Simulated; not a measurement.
# Al2GaH (quintet): correlated methods under varied settings, part 2 of 2

Gaussian basis; the settings change from run to run. Earlier steps stand in the parts before.

**8. CCSD(T) on ROHF/def2-mTZVP**

in.yaml

```yaml
crystal:
  periodic: [false, false, false]
  atoms:
    - {symbol: Al, position_ang: [0.000000, 0.651584, 2.580537]}
    - {symbol: Al, position_ang: [0.000000, -1.242085, 0.821113]}
    - {symbol: Ga, position_ang: [0.000000, 0.219542, -1.325862]}
    - {symbol: H, position_ang: [0.000000, 0.620606, 0.656125]}
basis:
  gaussian: {orbitals: def2-mTZVP}
magnetization: {spin_polarized: false, initial_magnetization: 4}
correlation: {method: ccsd_t, electrons: outside_noble_gas}
output: {forces: true}
```

Started as:

```console
$ dft run in.yaml --threads 1 --pin off --events-out ev --progress --plain --max-ram 2393MiB
```

What it wrote:

```text
Functional definition: HF
  name "HF"
  cite "Fock, Z. Phys. 61, 126 (1930) doi:10.1007/BF01340294"
  parent pbe
  exchange = exact_x
  correlation = 0
750 factors; integrals over basis functions are off by at most 5.8e-4 eV
mean field evaluation 1: about -65509.7943 eV, gradient 7.8e0 eV
mean field evaluation 2: about -65509.9127 eV, gradient 8.0e0 eV
mean field evaluation 4: about -65510.9687 eV, gradient 2.6e0 eV
mean field evaluation 8: about -65511.3856 eV, gradient 1.2e0 eV
mean field evaluation 16: about -65511.4541 eV, gradient 2.5e-1 eV
mean field evaluation 32: about -65511.8930 eV, gradient 9.8e-1 eV
mean field evaluation 64: about -65511.4798 eV, gradient 6.4e-2 eV
mean field evaluation 96: about -65511.5154 eV, gradient 3.9e-1 eV
mean field evaluation 128: about -65511.4814 eV, gradient 4.2e-4 eV
mean field evaluation 160: about -65511.8718 eV, gradient 7.1e-1 eV
mean field evaluation 192: about -65509.8216 eV, gradient 8.1e0 eV
mean field evaluation 224: about -65510.2538 eV, gradient 3.0e0 eV
mean field evaluation 256: about -65511.6239 eV, gradient 2.0e0 eV
mean field evaluation 288: about -65511.4244 eV, gradient 1.4e-1 eV
mean field evaluation 320: about -65510.2657 eV, gradient 6.7e0 eV
mean field evaluation 352: about -65510.7993 eV, gradient 4.3e-4 eV
mean field evaluation 384: about -65509.8395 eV, gradient 1.5e-1 eV
mean field evaluation 416: about -65509.8246 eV, gradient 6.2e-1 eV
mean field evaluation 448: about -65509.4705 eV, gradient 7.1e0 eV
mean field evaluation 480: about -65509.5570 eV, gradient 6.9e0 eV
mean field evaluation 512: about -65509.1420 eV, gradient 1.1e-2 eV
mean field evaluation 544: about -65509.0041 eV, gradient 2.8e-1 eV
mean field evaluation 576: about -65508.3175 eV, gradient 1.1e0 eV
mean field evaluation 608: about -65508.6530 eV, gradient 7.4e-2 eV
mean field evaluation 640: about -65508.2837 eV, gradient 8.7e0 eV
mean field evaluation 672: about -65511.7887 eV, gradient 1.7e-3 eV
mean field evaluation 704: about -65510.7438 eV, gradient 1.8e0 eV
mean field evaluation 736: about -65510.3023 eV, gradient 4.7e-2 eV
mean field evaluation 768: about -65509.2420 eV, gradient 4.2e0 eV
mean field evaluation 800: about -65510.4423 eV, gradient 5.1e0 eV
mean field evaluation 832: about -65509.8520 eV, gradient 1.2e-1 eV
mean field evaluation 864: about -65508.9035 eV, gradient 7.2e0 eV
mean field evaluation 896: about -65507.5420 eV, gradient 6.5e0 eV
mean field -65511.97374759 eV, -2407.5206296132 hartree, gradient 2.3e-6 eV, S^2 6.000000; 23 other end points of the search recorded, 0 dependent functions left out
mean field evaluation 928: about -65511.6193 eV, gradient 4.4e-1 eV
mean field evaluation 960: about -65512.2172 eV, gradient 1.0e-1 eV
mean field evaluation 992: about -65511.2197 eV, gradient 3.7e0 eV
mean field evaluation 1024: about -65512.2067 eV, gradient 2.5e-1 eV
determinant -65511.97374759 eV, -2407.5206296132 hartree, with singles and doubles -65516.22842086 eV, -2407.6769859719 hartree
determinant -65511.78867553 eV, -2407.5138283404 hartree, with singles and doubles -65515.96929700 eV, -2407.6674633456 hartree
determinant -65511.48137875 eV, -2407.5025353920 hartree, with singles and doubles -65515.87443917 eV, -2407.6639773847 hartree
determinant -65511.42373866 eV, -2407.5004171579 hartree, with singles and doubles -65515.90736161 eV, -2407.6651872622 hartree
determinant -65510.79934488 eV, -2407.4774711098 hartree, with singles and doubles -65515.48391159 eV, -2407.6496257609 hartree
determinant -65510.30221324 eV, -2407.4592018589 hartree, with singles and doubles -65515.00621992 eV, -2407.6320709158 hartree
determinant -65509.94504060 eV, -2407.4460760063 hartree, with singles and doubles -65514.10780171 eV, -2407.5990546557 hartree
determinant -65509.79783924 eV, -2407.4406664563 hartree, with singles and doubles -65514.43906622 eV, -2407.6112284018 hartree
determinant -65509.14202686 eV, -2407.4165657957 hartree, with singles and doubles -65513.40574481 eV, -2407.5732545403 hartree
determinant -65509.01002349 eV, -2407.4117147614 hartree, with singles and doubles -65513.72442184 eV, -2407.5849657053 hartree
determinant -65508.65355941 eV, -2407.3986149482 hartree, with singles and doubles -65513.15908140 eV, -2407.5641898272 hartree
determinant -65511.97374759 eV, -2407.5206296132 hartree, with singles and doubles -65516.21528986 eV, -2407.6765034168 hartree
determinant -65511.78867553 eV, -2407.5138283404 hartree, with singles and doubles -65515.95946477 eV, -2407.6671020178 hartree
determinant -65511.48137875 eV, -2407.5025353920 hartree, with singles and doubles -65515.87874733 eV, -2407.6641357068 hartree
determinant -65511.42373866 eV, -2407.5004171579 hartree, with singles and doubles -65515.89482351 eV, -2407.6647264956 hartree
24 core orbitals not correlated: weight in the atoms' cores, before any rotation towards them, 1.000 or more for the frozen orbitals, at most 0.000 for the correlated occupied ones
reference -65511.97374759 eV, -2407.5206296132 hartree; 7, 3 occupied and 52, 56 virtual orbitals, 750 factors
second order -3.31335292 eV of doubles, -0.07947009 eV of singles
cycle   1  -4.24154287 eV  change   -6.0e-7 eV  update   3.4e-6
cycle   2  -4.24154268 eV  change    1.9e-7 eV  update   2.5e-6
cycle   3  -4.24154294 eV  change   -2.6e-7 eV  update   1.3e-6
cycle   4  -4.24154307 eV  change   -1.3e-7 eV  update   7.7e-7
cycle   5  -4.24154328 eV  change   -2.2e-7 eV  update   3.9e-7
cycle   6  -4.24154331 eV  change   -2.6e-8 eV  update   2.2e-7
perturbative correction -0.25323447 eV, -0.0093061952 hartree
the calculation of the forces begins
Total energy: -65516.46852537 eV, -2407.6858096500 hartree
Atom 0 at     0.000000     0.651584     2.580537 Å, force    -0.000000    -0.316710    -0.627236 eV/Å
Atom 1 at     0.000000    -1.242085     0.821113 Å, force    -0.000000    -0.112375    -0.067361 eV/Å
Atom 2 at     0.000000     0.219542    -1.325862 Å, force     0.000000    -0.325871     0.219896 eV/Å
Atom 3 at     0.000000     0.620606     0.656125 Å, force     0.000000     0.754957     0.474701 eV/Å
Dipole moment:    -0.000000    -0.066308     0.119508 e Å
```

Run time: 97 s. Hardware: 1 thread of Arm Neoverse V1, shared host; peak memory 0.35 GiB.

From the report: correlation -4.4948 eV; T1 0.049; largest double amplitude 0.09.

**9. CCSD on UHF/def2-SVP**

Changes to in.yaml since step 8:

```diff
@@ -8,5 +8,5 @@
 basis:
-  gaussian: {orbitals: def2-mTZVP}
-magnetization: {spin_polarized: false, initial_magnetization: 4}
-correlation: {method: ccsd_t, electrons: outside_noble_gas}
-output: {forces: true}
+  gaussian: {orbitals: def2-SVP}
+magnetization: {spin_polarized: true, initial_magnetization: 4}
+hamiltonian: {pseudopotentials: {relativity: none}}
+correlation: {method: ccsd, electrons: valence}
```

Same command.

What it wrote:

```text
Functional definition: HF
  name "HF"
  cite "Fock, Z. Phys. 61, 126 (1930) doi:10.1007/BF01340294"
  parent pbe
  exchange = exact_x
  correlation = 0
687 factors; integrals over basis functions are off by at most 1.8e-3 eV
mean field evaluation 1: about -65498.9708 eV, gradient 7.2e0 eV
mean field evaluation 2: about -65498.9846 eV, gradient 7.2e0 eV
mean field evaluation 4: about -65500.1232 eV, gradient 2.1e0 eV
mean field evaluation 8: about -65500.5333 eV, gradient 6.4e-1 eV
mean field evaluation 16: about -65500.6067 eV, gradient 5.4e-2 eV
mean field evaluation 32: about -65500.6073 eV, gradient 4.9e-3 eV
mean field evaluation 64: about -65500.6072 eV, gradient 1.4e-2 eV
mean field evaluation 96: about -65501.1726 eV, gradient 5.8e-1 eV
mean field evaluation 128: about -65500.9802 eV, gradient 2.6e-5 eV
mean field evaluation 160: about -65501.1019 eV, gradient 1.2e0 eV
mean field evaluation 192: about -65500.2449 eV, gradient 2.5e0 eV
mean field evaluation 224: about -65500.9750 eV, gradient 2.1e-1 eV
mean field evaluation 256: about -65500.6077 eV, gradient 2.4e-2 eV
mean field evaluation 288: about -65500.5546 eV, gradient 1.2e0 eV
mean field evaluation 320: about -65500.4156 eV, gradient 5.0e-1 eV
mean field evaluation 352: about -65500.1325 eV, gradient 3.0e-1 eV
mean field evaluation 384: about -65498.8774 eV, gradient 2.4e-1 eV
mean field evaluation 416: about -65498.9136 eV, gradient 2.9e-1 eV
mean field evaluation 448: about -65499.0690 eV, gradient 5.1e-1 eV
mean field evaluation 480: about -65499.2053 eV, gradient 2.2e-2 eV
mean field evaluation 512: about -65498.9171 eV, gradient 4.2e-1 eV
mean field evaluation 544: about -65499.3164 eV, gradient 6.7e-3 eV
mean field evaluation 576: about -65498.1703 eV, gradient 3.1e-1 eV
mean field evaluation 608: about -65498.6293 eV, gradient 7.3e-1 eV
mean field evaluation 640: about -65498.7748 eV, gradient 7.2e-2 eV
mean field evaluation 672: about -65498.0103 eV, gradient 2.2e-2 eV
mean field evaluation 704: about -65497.7816 eV, gradient 2.2e-1 eV
mean field evaluation 736: about -65496.8402 eV, gradient 6.7e0 eV
mean field evaluation 768: about -65500.3800 eV, gradient 5.3e0 eV
mean field evaluation 800: about -65499.1051 eV, gradient 9.1e-4 eV
mean field -65501.18984221 eV, -2407.1243284001 hartree, gradient 1.4e-6 eV, S^2 6.139497; 28 other end points of the search recorded, 0 dependent functions left out
determinant -65501.18984221 eV, -2407.1243284001 hartree, with singles and doubles -65509.22015048 eV, -2407.4194367860 hartree
determinant -65500.98023665 eV, -2407.1166255379 hartree, with singles and doubles -65508.98462024 eV, -2407.4107812092 hartree
determinant -65500.60789468 eV, -2407.1029422228 hartree, with singles and doubles -65508.88759760 eV, -2407.4072156929 hartree
determinant -65500.60727261 eV, -2407.1029193622 hartree, with singles and doubles -65508.89575800 eV, -2407.4075155822 hartree
determinant -65500.09149233 eV, -2407.0839647867 hartree, with singles and doubles -65508.44711706 eV, -2407.3910283316 hartree
determinant -65499.31641817 eV, -2407.0554813367 hartree, with singles and doubles -65507.43379498 eV, -2407.3537894322 hartree
determinant -65499.20542083 eV, -2407.0514022595 hartree, with singles and doubles -65507.36911770 eV, -2407.3514125861 hartree
determinant -65499.10511177 eV, -2407.0477159696 hartree, with singles and doubles -65507.08069751 eV, -2407.3408133396 hartree
determinant -65499.03409062 eV, -2407.0451059902 hartree, with singles and doubles -65507.18325845 eV, -2407.3445823845 hartree
determinant -65498.77513431 eV, -2407.0355895216 hartree, with singles and doubles -65506.69930506 eV, -2407.3267974253 hartree
determinant -65498.74852462 eV, -2407.0346116336 hartree, with singles and doubles -65506.36648227 eV, -2407.3145664135 hartree
determinant -65498.17671265 eV, -2407.0135979311 hartree, with singles and doubles -65506.83529394 eV, -2407.3317949247 hartree
determinant -65498.04652694 eV, -2407.0088136946 hartree, with singles and doubles -65506.67842450 eV, -2407.3260300791 hartree
determinant -65498.01036059 eV, -2407.0074846055 hartree, with singles and doubles -65506.21253188 eV, -2407.3089088409 hartree
determinant -65497.79405616 eV, -2406.9995355646 hartree, with singles and doubles -65504.99254111 eV, -2407.2640750071 hartree
determinant -65501.18984221 eV, -2407.1243284001 hartree, with singles and doubles -65509.22144194 eV, -2407.4194842463 hartree
determinant -65500.98023665 eV, -2407.1166255379 hartree, with singles and doubles -65508.99477246 eV, -2407.4111542965 hartree
determinant -65500.60789468 eV, -2407.1029422228 hartree, with singles and doubles -65508.90111111 eV, -2407.4077123052 hartree
determinant -65500.60727261 eV, -2407.1029193622 hartree, with singles and doubles -65508.90537905 eV, -2407.4078691490 hartree
19 core orbitals not correlated: weight in the atoms' cores, before any rotation towards them, 1.000 or more for the frozen orbitals, at most 0.000 for the correlated occupied ones
reference -65501.18984221 eV, -2407.1243284001 hartree; 12, 8 occupied and 42, 46 virtual orbitals, 687 factors
second order -7.42918683 eV of doubles, -0.00000000 eV of singles
cycle   1  -8.03160046 eV  change   -7.3e-7 eV  update   2.3e-6
Total energy: -65509.22144267 eV, -2407.4194842731 hartree
```

Run time: 98 s. Hardware: 1 thread of Arm Neoverse V1, shared host.

From the report: ⟨S²⟩ of the determinant 6.139 (pure quintet: 6.00); correlation -8.0316 eV; T1 0.035; largest double amplitude 0.08.

**10. The runs in one table**

```csv
level,correlated,functions,energy (eV),time
"CASSCF(10,7)/6-31G",,57,-65501.8552,31 s
HF (ROHF)/cc-pVDZ,,68,-65511.2329,12 s
MP2 on UHF/cc-pVDZ,outside noble gas,68,-65515.0252,16 s
CCSD on ROHF/cc-pVDZ,outside noble gas,68,-65516.0576,66 s
HF (ROHF)/cc-pVDZ,,68,-65511.2329,8 s
BCCD/cc-pVDZ (on PBE0 orbitals),outside noble gas,68,-65515.8326,49 s
CCSD(T) on ROHF/def2-mTZVP,outside noble gas,83,-65516.4685,97 s
CCSD on UHF/def2-SVP,valence,73,-65509.2214,98 s
```

**11. Results**

What follows sums up all 2 parts.

```
quantity                       value
    runs                           8
quickest      HF (ROHF)/cc-pVDZ, 8 s
 slowest  CCSD on UHF/def2-SVP, 98 s
```

What this shows: Total energies in different bases, with other cores or another treatment of relativity can't be set against each other. «valence» and «outside noble gas» are the program's key words; the logs give how many orbitals each freezes, and for Ga to Kr the 3d shell needn't follow the word's plain sense. CCSD on UHF/def2-SVP took 12 times as long as HF (ROHF)/cc-pVDZ; the jobs differ in more than the method.
